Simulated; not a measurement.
**FeSi2 (P4/mmm): projected density of states from a Python script**

Aim: a projected density of states, for FeSi2 (P4/mmm), run from a script.

Program: the Python package of the program. Level of theory: DFT LDA, plane waves, PAW. These are calculated values, not measurements.

## (1) Starting point

Symmetry: P4/mmm, No. 123, tetragonal system. The conventional cell has a = 2.684 Å, b = 2.684 Å, c = 5.128 Å, α = 90.00°, β = 90.00°, γ = 90.00°. Fe (site symmetry 4/mmm) has 8 Si at 2.35 Å and 4 Fe at 2.68 Å in its first shell of neighbours. Around Si (site symmetry 4mm) lie 4 Fe at 2.35 Å and 6 Si at 2.36 to 2.77 Å.

No structure file is read: the coordinates are typed or built in the script.

## (2) Script

The input, pdos_fesi2.py:

```python
from collections import Counter
import json

import dft as az
import matplotlib.pyplot as plt
import numpy as np

XC = "lda"
MESH = (12, 12, 6)
OCCUPATIONS = "fermi_dirac"
SIGMA = 0.1
EXTRA_BANDS = 12

lattice = az.Lattice.of(
    (2.684, 0.0, 0.0),
    (0.0, 2.684, 0.0),
    (0.0, 0.0, 5.128),
)
sites = [
    ("Fe", (0.0, 0.0, 0.0)),
    ("Si", (0.5, 0.5, 0.27)),
    ("Si", (0.5, 0.5, 0.73)),
]
cell = az.Crystal(lattice=lattice)
for symbol, position in sites:
    cell = cell.atom(symbol, position)
cell = cell.moments(Fe=4.5)

calc = (
    cell.calculation()
    .functional(XC)
    .kpoints(*MESH)
    .occupations(OCCUPATIONS, width=SIGMA)
    .spin(az.SpinTreatment.COLLINEAR)
    .scf(extra_bands=EXTRA_BANDS)
    .density_of_states(projected=True, energy_step=0.1)
)
outcome = calc.run(events_out="events.ndjson")
report = outcome.report
with open("events.ndjson") as stream:
    kinds = Counter(json.loads(line)["event"] for line in stream)
print("events:", {kind: kinds[kind] for kind in ("scf_iter", "scf_done", "notice", "finished")})

dos = outcome.density_of_states()
energy = np.asarray(dos.energies_ev) - dos.fermi_ev
curves = {}
for site in outcome.projected_density_of_states().sites:
    for shell in site.shells:
        weight = sum(np.sum(curve.g_bin_mean_per_ev, axis=0) for curve in shell.curves)
        name = f"{site.species} {shell.label}"
        curves[name] = curves.get(name, 0) + weight

window = (energy > -10) & (energy < 6)
fig, ax = plt.subplots(figsize=(5.5, 3.5))
for name, g in curves.items():
    if g[window].max() > 0.05:
        ax.plot(energy[window], g[window], label=name, lw=1)
        print(f"{name:8s} peak {g[window].max():7.3f} states/eV at {energy[window][g[window].argmax()]:6.2f} eV")
ax.set(xlabel="E - E_F (eV)", ylabel="states/eV")
ax.legend(fontsize=7)
fig.tight_layout()
fig.savefig("pdos.png", dpi=100)
```

## (3) The input behind the calls

The package turns the script's settings into the engine's input:

```yaml
crystal:
  lattice:
    - [2.684, 0.0, 0.0]
    - [0.0, 2.684, 0.0]
    - [0.0, 0.0, 5.128]
  atoms:
    - { symbol: Fe, position: [0.0, 0.0, 0.0] }
    - { symbol: Si, position: [0.5, 0.5, 0.27] }
    - { symbol: Si, position: [0.5, 0.5, 0.73] }
kpoints:
  mp_grid:
    grid: [12, 12, 6]
hamiltonian:
  xc: lda
magnetization:
  spin_polarized: true
  per_species:
    Fe: 4.5
scf:
  n_extra_bands: 12
  occupations:
    method: fermi_dirac
    width: 0.1
output:
  dos:
    de: 0.1
    projected: true
```

## (4) Running it

On the command line:

```
> python pdos_fesi2.py
```

What it wrote:

```text
DeckWarning: basis.ecutwfc = 420 eV, auto-derived from the records' recommended cutoffs: set by Fe (normal level)
DeckWarning: where an SCF of this run starts from atoms to list the orders of its open shells, Fe (site 0, from 0) starts with 4.00 μB on its 3d shell, in the place of the 4.50 μB that the deck gives it: its open shells can hold no more by Hund's first rule. To start from spheres of the given moment, type scf.initial_density.shell_occupations: []
RunWarning: the starting moments were not kept: the SCF closed with an absolute magnetisation of 1.8e-6 μB, where they sum to 4.5 μB in size (1 site). That is at most 0.1 of that sum. Measured as dr2_m measures the in/out step, that magnetisation stands 4.8e-12 eV from none, at or under the dr2_threshold of 1.0e-7 eV: it is no larger than a step whose dr2_m would equal this threshold. The system [...]
events: {'scf_iter': 12, 'scf_done': 1, 'notice': 3, 'finished': 1}
Fe 4S    peak   0.180 states/eV at   4.01 eV
Fe 3D    peak   3.578 states/eV at  -1.09 eV
Si 3S    peak   0.504 states/eV at   1.81 eV
Si 3P    peak   1.482 states/eV at  -4.49 eV
```

(Warnings from the package without file and line, shortened.)

It took 20 s on 1 thread of Arm Neoverse V1, shared host; peak memory 0.52 GiB.

## (5) The run's own record

The report of the run holds:

```
             item        value
SCF cycles in all           12
  k-points solved          112
      plane waves          741
            bands           24
valence electrons           24
 free energy (eV)  -5638.90090
 Fermi level (eV)       14.051
```

## (6) Outcome

| quantity | value |
| --- | --- |
| free energy | -5638.9009 eV (-1879.6336 eV/atom) |
| gap on the mesh | none |
| moment, net / absolute | 0.00 / 0.00 μB per cell |

What this shows: Filled and empty levels meet on the mesh: no gap at this level. The starting moments died away: the state reached is non-magnetic. The SCF didn't keep the moments it started from (some shrank, vanished or turned); what is printed is the state reached. Peaks are the largest values inside the energy window taken; deeper bands lie outside it. Curves are summed over the cell's atoms. Only shells that the potentials hold have channels, so projections don't add up to the total, least of all where a shell is missing (p of most metals); heights and places of peaks move with the mesh. The density of states is complete only as far up as bands were computed. The starting moments were not kept in at least one run, so it stands on a weaker or other magnetic state than the one typed.
